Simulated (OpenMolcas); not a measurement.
# Pd⁵⁺ among point charges: CASSCF and CASPT2 levels and susceptibility

How does a field of 5 point charges split the states of Pd⁵⁺, and what χT follows?

The numbers are computed with OpenMolcas 26.06 (state-averaged CASSCF and CASPT2, spin-orbit coupling by RASSI with atomic mean-field integrals), except any that are marked as measured or tabulated.

**1. What is computed**

- Species: Pd⁵⁺ (palladium, Z = 46, 41 electrons)
- Basis: ANO-RCC-VTZP [7s6p4d2f1g], 68 functions
- Scalar Hamiltonian: DKH2, point nucleus
- Inactive shells: 1s 2s 2p 3s 3p 3d 4s 4p
- Active space: 5 electrons in 5 orbitals (4d)
- Some configurations of this space: 4d5
- Orbitals: optimised for each spin and parity, averaged over all roots

Outer shells as boxes (Hund's rule):

4d5
```
4d [↑ ][↑ ][↑ ][↑ ][↑ ]
```

The ion sits among 5 point charges of -2 e arranged as a trigonal bipyramid (D3h), 2.12 Å from the ion, with the axial distance 2.014 Å.

The work runs as a chain of OpenMolcas steps in one folder; each step below is one input file. Labels, J, g values, rates, χT and fits are worked out afterwards by a script from the matrices that RASSI stores.

**2. One- and two-electron integrals**

a.inp

```
&GATEWAY
Coord
1

Pd 0.0 0.0 0.0
Basis=ANO-RCC-VTZP
Group=NoSym
NoMove
AngMom=0.0 0.0 0.0
AMFI
XField
5 Angstrom 0
2.120000 0.000000 0.000000 -2.000000
-1.060000 1.835974 0.000000 -2.000000
-1.060000 -1.835974 0.000000 -2.000000
0.000000 0.000000 2.014000 -2.000000
0.000000 0.000000 -2.014000 -2.000000
&SEWARD
```

The run is started by

```
OMP_NUM_THREADS=1 MOLCAS_MEM=1689 MOLCAS_PROJECT=a pymolcas a.inp > a.log
```

Standard output:

```text
Basis set label: PD.ANO-RCC...7S6P4D2F1G.

      Electronic valence basis set:
      ------------------
      Associated Effective Charge  46.000000 au
      Associated Actual Charge     46.000000 au
      Nuclear Model: Point charge

      Shell  nPrim  nBasis  Cartesian Spherical Contaminant
         s      21       7        X
         p      18       6        X
         d      13       4                 X
         f       6       2                 X
         g       4       1                 X
                  Relativistic Douglas-Kroll-Hess integrals:
                    - DKH order of Hamiltonian: 2
                    - DKH order of Properties : 0
                  Atomic mean-field integrals
```

**3. Reference wave functions, sextets, 1 root**

a.inp

```
&RASSCF
FileOrb=start.orb
Symmetry=1
Spin=6
nActEl=5 0 0
Inactive=18
Ras2=5
CIRoot=1 1 1
SDav=1
CIMx=300
Iter=120 100
PrWF=0.3
OrbListing=Nothing
MaxOrb=0
>>> COPY $Project.JobIph JOB001
```

start.orb holds the contracted functions of the basis, ordered by shell, or the orbitals of the step before.

Standard output:

```text
Wave function specifications:
      -----------------------------

      Number of closed shell electrons          36
      Number of electrons in active shells       5
      Max number of holes in RAS1 space          0
      Max nr of electrons in RAS3 space          0
      Number of inactive orbitals               18
      Number of active orbitals                  5
      Number of secondary orbitals              45
      Spin quantum number                      2.5
      State symmetry                             1
Orbital specifications:
      -----------------------

      Symmetry species                           1
                                                 a
      Frozen orbitals                            0
      Inactive orbitals                         18
      Active orbitals                            5
      RAS1 orbitals                              0
      RAS2 orbitals                              5
      RAS3 orbitals                              0
      Secondary orbitals                        45
      Deleted orbitals                           0
      Number of basis functions                 68
      Number of CSFs                             1
      Number of root(s) required                 1
      Iter CI   SX   CI       RASSCF       Energy    max ROT     max BLB   max BLB  Level Ln srch  Step   QN
          iter iter root      energy       change     param      element    value   shift minimum  type update
 Nr of preliminary CI iterations:   1
      Total energies have been shifted. Add                -5000.00 au
        1   1   10    1   -47.56603065    0.00E+00   2.52E-01*  18  29 1  7.65E-01*  0.00   0.00    SX    NO
        2   1   11    1   -48.63355862   -1.07E+00*  5.25E-02   17  31 1  1.97E-01*  0.00   0.00    SX    NO
        3   1   10    1   -48.68579317   -5.22E-02* -8.57E-03   10  41 1  3.34E-02*  0.00   0.00    SX    NO
        4   1    9    1   -48.68697990   -1.19E-03* -1.82E-03   17  31 1  1.12E-02*  0.00   0.00    SX    NO
        5   1    9    1   -48.68709026   -1.10E-04*  5.57E-04   18  32 1 -3.56E-03*  0.00   0.73    QN   YES
        6   1    7    1   -48.68710815   -1.79E-05* -2.38E-05   15  26 1 -8.62E-05   0.00   1.00    QN   YES
        7   1    5    1   -48.68710816   -1.14E-08* -4.25E-06   15  26 1 -1.32E-05   0.00   1.02    QN   YES
        8   1    3    1   -48.68710816   -2.93E-10   1.28E-06   16  23 1  1.87E-06   0.00   1.04    QN   YES
      Convergence after  8 iterations
        9   1    3    1   -48.68710816   -1.46E-11   1.28E-06   21  25 1  4.19E-07   0.00   1.04    QN   YES
      Natural orbitals and occupation numbers for root  1
      sym 1:   1.000000   1.000000   1.000000   1.000000   1.000000
::    RASSCF root number  1 Total energy:  -5048.68710816
```

**4. CASSCF: quartets, 24 roots**

a.inp

```
&RASSCF
FileOrb=start.orb
Symmetry=1
Spin=4
nActEl=5 0 0
Inactive=18
Ras2=5
CIRoot=24 24 1
SDav=24
CIMx=300
Iter=120 100
PrWF=0.3
OrbListing=Nothing
MaxOrb=0
>>> COPY $Project.JobIph JOB002
```

The run is started by

```
OMP_NUM_THREADS=1 MOLCAS_MEM=1689 MOLCAS_PROJECT=a pymolcas a.inp > a.log
```

Standard output, shortened:

```text
[...]
      Number of active orbitals                  5
[...]
      Spin quantum number                      1.5
[...]
      Active orbitals                            5
[...]
      Number of CSFs                            24
      Number of root(s) required                24
[...]
      Convergence after  7 iterations
[...]
      Natural orbitals and occupation numbers for root  1
      sym 1:   0.960900   1.720109   0.278961   1.039100   1.000930
      Natural orbitals and occupation numbers for root  2
      sym 1:   1.039100   0.960900   0.278961   1.720109   1.000930
      Natural orbitals and occupation numbers for root  3
      sym 1:   1.316661   1.000000   0.683339   1.000000   1.000000
::    RASSCF root number  1 Total energy:  -5048.54532784
::    RASSCF root number  2 Total energy:  -5048.54532784
::    RASSCF root number  3 Total energy:  -5048.54195308
[...]
::    RASSCF root number 21 Total energy:  -5048.43574047
::    RASSCF root number 22 Total energy:  -5048.43574047
::    RASSCF root number 23 Total energy:  -5048.42744127
::    RASSCF root number 24 Total energy:  -5048.42744127
```

**5. CASSCF: doublets, 75 roots**

a.inp

```
&RASSCF
FileOrb=start.orb
Symmetry=1
Spin=2
nActEl=5 0 0
Inactive=18
Ras2=5
CIRoot=75 75 1
SDav=75
CIMx=300
Iter=120 100
PrWF=0.3
OrbListing=Nothing
MaxOrb=0
>>> COPY $Project.JobIph JOB003
```

Standard output, shortened:

```text
[...]
      Number of active orbitals                  5
[...]
      Spin quantum number                      0.5
[...]
      Active orbitals                            5
[...]
      Number of CSFs                            75
      Number of root(s) required                75
[...]
      Convergence after  7 iterations
[...]
      Natural orbitals and occupation numbers for root  1
      sym 1:   1.330174   1.000539   0.339652   1.330174   0.999461
      Natural orbitals and occupation numbers for root  2
      sym 1:   1.330174   0.999461   0.339652   1.330174   1.000539
      Natural orbitals and occupation numbers for root  3
      sym 1:   1.286749   1.041710   0.523065   1.287302   0.861175
::    RASSCF root number  1 Total energy:  -5048.48003990
::    RASSCF root number  2 Total energy:  -5048.48003990
::    RASSCF root number  3 Total energy:  -5048.47740402
[...]
::    RASSCF root number 27 Total energy:  -5048.43408182
::    RASSCF root number 28 Total energy:  -5048.43036546
::    RASSCF root number 29 Total energy:  -5048.43033534
::    RASSCF root number 30 Total energy:  -5048.42783195
```

**6. RASSI: spin-orbit coupling between the states**

a.inp

```
&RASSI
NrOfJobIphs=3 1 24 75
1
1 2 3 4 5 6 7 8 9 10 11 12 13 14 15 16 17 18 19 20 21 22 23 24
1 2 3 4 5 6 7 8 9 10 11 12 13 14 15 16 17 18 19 20 21 22 23 24 25 26 27
28 29 30 31 32 33 34 35 36 37 38 39 40 41 42 43 44 45 46 47 48 49 50 51
52 53 54 55 56 57 58 59 60 61 62 63 64 65 66 67 68 69 70 71 72 73 74 75
IphNames
JOB001
JOB002
JOB003
EJob
SpinOrbit
DIPRint=1.0
SOCoupling=1000.0
Subsets=2
Property=9
'ANGMOM' 1 'ANGMOM' 2 'ANGMOM' 3 'MLTPL  1' 1 'MLTPL  1' 2 'MLTPL  1' 3
'AMFI' 1 'AMFI' 2 'AMFI' 3
SOProperty=3
'ANGMOM' 1 'ANGMOM' 2 'ANGMOM' 3
```

Standard output:

```text
SPIN-FREE ENERGIES:
  (Shifted by EMIN (a.u.) =      -5048.6871081604)

 SF State       Relative EMIN(au)   Rel lowest level(eV)    D:o, cm**(-1)      L_eff

     1             0.0000000000        0.0000000000              0.0000         0.0
     2             0.1417803154        3.8580389256          31117.1825         3.6
     3             0.1417803154        3.8580389256          31117.1825         3.6
     4             0.1451550764        3.9498708498          31857.8569         3.9
     5             0.1451550770        3.9498708650          31857.8570         3.9
     6             0.1488343327        4.0499885138          32665.3603         4.0
     7             0.1488481841        4.0503654308          32668.4003         4.0
     8             0.1500600114        4.0833409304          32934.3657         4.0
     9             0.1502363248        4.0881386612          32973.0620         4.0
    10             0.1502363248        4.0881386612          32973.0620         4.0
    11             0.1716159718        4.6699084953          37665.3522         2.0
    12             0.1716159724        4.6699085118          37665.3523         2.0
    13             0.1754377892        4.7739054441          38504.1441         1.0
    14             0.1776780593        4.8348662997          38995.8266         2.2
    15             0.1776780599        4.8348663148          38995.8267         2.2
    16             0.1852750915        5.0415920767          40663.1824         2.0
    17             0.1935011847        5.2654354765          42468.6012         1.8
    18             0.1935011847        5.2654354765          42468.6012         1.8
    26             0.2070682607        5.6346144225          45446.2302         5.9
    27             0.2070682607        5.6346144225          45446.2302         5.9
    28             0.2097041380        5.7063402964          46024.7384         5.8
    29             0.2097041380        5.7063402964          46024.7384         5.8
    30             0.2112688749        5.7489189558          46368.1584         5.8
    31             0.2112764573        5.7491252856          46369.8226         5.8
    32             0.2113193717        5.7502930438          46379.2412         5.9
    33             0.2113193717        5.7502930438          46379.2412         5.9
    34             0.2128879571        5.7929764273          46723.5059         5.9
    35             0.2128879571        5.7929764273          46723.5059         5.9
    36             0.2129636568        5.7950363224          46740.1201         6.0
    37             0.2153023791        5.8586761980          47253.4103         6.0
    38             0.2153023948        5.8586766253          47253.4137         6.0
    39             0.2302187840        6.2645722519          50527.1827         2.7
    40             0.2302187840        6.2645722519          50527.1827         2.7
    41             0.2388781870        6.5002066113          52427.7020         2.9
    42             0.2388781870        6.5002066113          52427.7020         2.9
    43             0.2430191722        6.6128885611          53336.5432         2.0
    44             0.2438134269        6.6345013325          53510.8620         3.2
    45             0.2462499772        6.7008032434          54045.6230         3.6
    46             0.2462626150        6.7011471352          54048.3966         3.6
    47             0.2486212931        6.7653300355          54566.0667         3.3
Eigenvalues of complex Hamiltonian:
   -----------------------------------
  (Shifted by EMIN (a.u.) =      -5048.6871081604)

 SO State       Relative EMIN(au)   Rel lowest level(eV)    D:o, cm**(-1)     J-value

     1            -0.0023868161        0.0000000000              0.0000         1.2
     2            -0.0023868161        0.0000000000              0.0000         1.2
     3            -0.0023388221        0.0013059851             10.5335         2.1
     4            -0.0023388221        0.0013059851             10.5335         2.1
     5            -0.0023133157        0.0020000483             16.1315         2.5
     6            -0.0023133157        0.0020000483             16.1315         2.5
     7             0.1364354485        3.7775462637          30467.9654         3.6
     8             0.1364354485        3.7775462637          30467.9654         3.6
     9             0.1364653230        3.7783591882          30474.5220         3.5
    10             0.1364653230        3.7783591882          30474.5220         3.5
    11             0.1388608220        3.8435440365          31000.2733         3.6
    12             0.1388608220        3.8435440365          31000.2733         3.6
    13             0.1397285839        3.8671570410          31190.7250         3.1
    14             0.1397285839        3.8671570410          31190.7250         3.1
    15             0.1405060457        3.8883128562          31361.3582         2.3
    16             0.1405060457        3.8883128562          31361.3582         2.3
    17             0.1416061194        3.9182473854          31602.7964         3.7
    18             0.1416061194        3.9182473854          31602.7964         3.7
    19             0.1418115086        3.9238363115          31647.8742         3.1
    20             0.1418115086        3.9238363115          31647.8742         3.1
    21             0.1448234901        4.0057965011          32308.9277         3.9
    22             0.1448234901        4.0057965011          32308.9277         3.9
    23             0.1453798722        4.0209364302          32431.0394         2.7
    24             0.1453798722        4.0209364302          32431.0394         2.7
    25             0.1459352795        4.0360498342          32552.9373         2.9
    26             0.1459352795        4.0360498342          32552.9373         2.9
    27             0.1460619337        4.0394962691          32580.7346         3.0
    28             0.1460619337        4.0394962691          32580.7346         3.0
    29             0.1472702259        4.0723755746          32845.9241         3.9
    30             0.1472702259        4.0723755746          32845.9241         3.9
    31             0.1473473120        4.0744731948          32862.8426         4.3
    32             0.1473473120        4.0744731948          32862.8426         4.3
    33             0.1478615514        4.0884663627          32975.7051         1.9
    34             0.1478615514        4.0884663627          32975.7051         1.9
    35             0.1481156444        4.0953805849          33031.4720         4.2
    36             0.1481156444        4.0953805849          33031.4720         4.2
    37             0.1482465533        4.0989427985          33060.2032         3.9
    38             0.1482465533        4.0989427985          33060.2032         3.9
    39             0.1486334127        4.1094697772          33145.1090         3.3
    40             0.1486334127        4.1094697772          33145.1090         3.3
    41             0.1486608791        4.1102171762          33151.1372         2.5
Weights of the five most important spin-orbit-free states for each spin-orbit state.

 SO State  Total energy (au)           Spin-free states, spin, and weights
 -------------------------------------------------------------------------------------------------------
    1        -0.002387       1 2.5  0.9858   11 1.5  0.0035   12 1.5  0.0035   17 1.5  0.0018   18 1.5  0.0018
    2        -0.002387       1 2.5  0.9858   11 1.5  0.0035   12 1.5  0.0035   17 1.5  0.0018   18 1.5  0.0018
    3        -0.002339       1 2.5  0.9864   13 1.5  0.0051   12 1.5  0.0019   11 1.5  0.0019   17 1.5  0.0013
    4        -0.002339       1 2.5  0.9864   13 1.5  0.0051   12 1.5  0.0019   11 1.5  0.0019   17 1.5  0.0013
    5        -0.002313       1 2.5  0.9868   13 1.5  0.0077   11 1.5  0.0010   12 1.5  0.0010   18 1.5  0.0010
    6        -0.002313       1 2.5  0.9868   13 1.5  0.0077   11 1.5  0.0010   12 1.5  0.0010   18 1.5  0.0010
    7         0.136435       3 1.5  0.3790    2 1.5  0.3790    4 1.5  0.0560    5 1.5  0.0560   15 1.5  0.0172
    8         0.136435       3 1.5  0.3790    2 1.5  0.3790    4 1.5  0.0560    5 1.5  0.0560   15 1.5  0.0172
    9         0.136465       2 1.5  0.4489    3 1.5  0.4489   39 0.5  0.0142   40 0.5  0.0142   14 1.5  0.0140
   10         0.136465       2 1.5  0.4489    3 1.5  0.4489   39 0.5  0.0142   40 0.5  0.0142   14 1.5  0.0140
   11         0.138861       3 1.5  0.4690    2 1.5  0.4690   14 1.5  0.0079   15 1.5  0.0079   40 0.5  0.0069
   12         0.138861       3 1.5  0.4690    2 1.5  0.4690   14 1.5  0.0079   15 1.5  0.0079   40 0.5  0.0069
```

These steps: 29 s of run time, 1 thread, shared host.

Spin-free states, with their symmetry labels:

| state | degeneracy | E (cm-1) | free-ion L (%) |
| --- | --- | --- | --- |
| 6A1 | 1 | 0 | S (100) |
| 4E | 2 | 31117 | G (81) |
| 4E | 2 | 31858 | G (94) |
| 4A1 | 1 | 32665 | G (99) |
| 4A2 | 1 | 32668 | G (99) |
| 4A1 | 1 | 32934 | G (100) |
| 4E | 2 | 32973 | G (100) |
| 4E | 2 | 37665 | P (46) |
| 4A2 | 1 | 38504 | P (100) |
| 4E | 2 | 38996 | D (90) |
| 4A1 | 1 | 40663 | D (100) |
| 4E | 2 | 42469 | D (59) |
| 2E | 2 | 45446 | I (88) |
| 2E | 2 | 46025 | I (91) |
| 2A1 | 1 | 46368 | I (92) |
| 2A2 | 1 | 46370 | I (92) |
| 2E | 2 | 46379 | I (94) |
| 2E | 2 | 46724 | I (95) |
| 2A1 | 1 | 46740 | I (99) |
| doublet | 2 | 47253 | I (100) |
| 2E | 2 | 50527 | D (58) |
| 2E | 2 | 52428 | D (76) |
| 2A1 | 1 | 53337 | D (99) |
| 2A2 | 1 | 53511 | F (90) |

With spin-orbit coupling:

```json
{"E (cm-1)": "0.0", "Degeneracy": "2", "Label": "E1/2", "2S+1": "6", "g": "0.00 0.00 9.98"}
{"E (cm-1)": "10.5", "Degeneracy": "2", "Label": "E3/2", "2S+1": "6", "g": "0.00 0.00 5.99"}
{"E (cm-1)": "16.1", "Degeneracy": "2", "Label": "E1/2", "2S+1": "6", "g": "2.00 5.99 5.99"}
{"E (cm-1)": "30468", "Degeneracy": "2", "Label": "E1/2", "2S+1": "4", "g": "0.00 0.00 7.49"}
{"E (cm-1)": "30475", "Degeneracy": "2", "Label": "E3/2", "2S+1": "4", "g": "0.00 0.00 3.92"}
{"E (cm-1)": "31000", "Degeneracy": "2", "Label": "E1/2", "2S+1": "4", "g": "0.15 1.20 1.20"}
{"E (cm-1)": "31191", "Degeneracy": "2", "Label": "E1/2", "2S+1": "4", "g": "0.00 0.00 9.80"}
{"E (cm-1)": "31361", "Degeneracy": "2", "Label": "E1/2", "2S+1": "4", "g": "0.00 0.00 5.96"}
{"E (cm-1)": "31603", "Degeneracy": "2", "Label": "E1/2", "2S+1": "4", "g": "1.13 1.13 3.77"}
{"E (cm-1)": "31648", "Degeneracy": "2", "Label": "E3/2", "2S+1": "4", "g": "0.00 0.00 1.71"}
{"E (cm-1)": "32309", "Degeneracy": "2", "Label": "E1/2", "2S+1": "4", "g": "0.70 0.70 1.61"}
{"E (cm-1)": "32431", "Degeneracy": "2", "Label": "E1/2", "2S+1": "4", "g": "0.01 0.01 3.27"}
{"E (cm-1)": "32553", "Degeneracy": "2", "Label": "E3/2", "2S+1": "4", "g": "0.00 0.00 11.93"}
{"E (cm-1)": "32581", "Degeneracy": "2", "Label": "E1/2", "2S+1": "4", "g": "0.00 0.00 7.77"}
{"E (cm-1)": "32846", "Degeneracy": "2", "Label": "E3/2", "2S+1": "4", "g": "0.00 0.00 1.67"}
{"E (cm-1)": "32863", "Degeneracy": "2", "Label": "E1/2", "2S+1": "4", "g": "1.68 3.25 3.25"}
{"E (cm-1)": "32976", "Degeneracy": "2", "Label": "E1/2", "2S+1": "4", "g": "0.00 0.00 13.94"}
{"E (cm-1)": "33031", "Degeneracy": "2", "Label": "E3/2", "2S+1": "4", "g": "0.00 0.00 4.75"}
{"E (cm-1)": "33060", "Degeneracy": "2", "Label": "E1/2", "2S+1": "4", "g": "0.08 0.08 3.47"}
{"E (cm-1)": "33145", "Degeneracy": "2", "Label": "E1/2", "2S+1": "4", "g": "0.09 0.09 6.47"}
{"E (cm-1)": "33151", "Degeneracy": "2", "Label": "E3/2", "2S+1": "4", "g": "0.00 0.00 10.03"}
{"E (cm-1)": "35094", "Degeneracy": "2", "Label": "E1/2", "2S+1": "4", "g": "0.00 0.00 7.53"}
{"E (cm-1)": "35912", "Degeneracy": "2", "Label": "E3/2", "2S+1": "4", "g": "0.00 0.00 3.89"}
{"E (cm-1)": "36527", "Degeneracy": "2", "Label": "E1/2", "2S+1": "4", "g": "1.61 3.22 3.22"}
```

The table of states holds 24 of 66 computed; the rest, higher up, is left out. Labels of spin-orbit levels are those of the rotation subgroup (D3 for D3h). Principal g values are given for doublets only; a zero marks a field direction without first-order Zeeman splitting.

Powder χT (cm³ K/mol): 3.44 at 2 K, 3.85 at 5 K, 4.16 at 10 K, 4.30 at 20 K, 4.35 at 50 K, 4.36 at 100 K, 4.36 at 150 K, 4.36 at 200 K, 4.36 at 250 K, 4.36 at 300 K.

Orbitals of the lowest block (energies include the constant potential of the surroundings):

| shell | space | energy (hartree) | mean occupation | ⟨r²⟩ (bohr²) |
| --- | --- | --- | --- | --- |
| 1s | inactive | -899.4330 | 2.000 | 0.00133 |
| 2s | inactive | -134.7740 | 2.000 | 0.0224 |
| 2p | inactive | -120.7062 | 6.000 | 0.0177 |
| 3s | inactive | -25.9368 | 2.000 | 0.163 |
| 3p | inactive | -21.1792 | 6.000 | 0.165 |
| 3d | inactive | -13.6000 | 10.000 | 0.151 |
| 4s | inactive | -4.1069 | 2.000 | 0.978 |
| 4p | inactive | -2.5904 | 6.000 | 1.15 |
| 4d | RAS2 |  | 5.000 | 1.71 |

(Continued in part 2 of 2.)

Timing: of two timed runs behind this, the shorter took 28 s of wall time and the longer 29 s, on one thread (processor not recorded).
